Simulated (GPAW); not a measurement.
Runs of GPAW 26.7.0 on Ga. It takes space group I-43d (No. 220, cubic). The conventional cell has a = 5.985 Å, b = 5.985 Å, c = 5.985 Å, α = 90.00°, β = 90.00°, γ = 90.00°. Around Ga (site symmetry -4) lie 8 Ga at 2.80 Å. This isn't the form of Ga at room conditions, which is orthorhombic.

```tsv
level	gap on the mesh (eV)	pressure (GPa)	relaxed volume (Å³/atom)
PBEsol	none	-0.1	-
PBEsol+D4	none	0.0	17.14
PBEsol+D3	none	0.1	17.40
PBEsol+D3(BJ)	none	0.0	(a)
PBEsol+D3(BJ)+ATM	none	0.0	17.11
```

Alike in all rows: task relaxation of cell and atoms; potentials or basis PAW data sets generated in the run's folder for this functional, pw; no spin polarisation; cell relaxed; k mesh 6 × 6 × 6; cutoff (eV) 600; smearing fermi-dirac 0.05 eV.

Question: Estimate the missing entries.

Answer: (a) 17.03.

Caveats: the real-space grid changes only in steps as the cell moves; pairwise dispersion overbinds metals, which lowers pressure and volume (some runs); the relaxation stopped at its first step, so nothing moved (some runs).

A k mesh can miss the band edges, and the runs leave out spin-orbit coupling on Ga.

A gap of «none» marks a metal or a gap under the smearing width.

Run times: 5 timed runs behind this (inputs of 6 atoms) took 62 s to 3.5 min of wall time each (median 3.4 min), on one thread of Arm Neoverse V1. Of these: PBEsol cell relaxation, 62 s; PBEsol+D3 cell relaxation, 2.6 min; PBEsol+D4 cell relaxation, 3.4 min; PBEsol+D3(BJ) cell relaxation, 3.5 min. This isn't a like-for-like benchmark. The hosts were shared, so the times are rough.
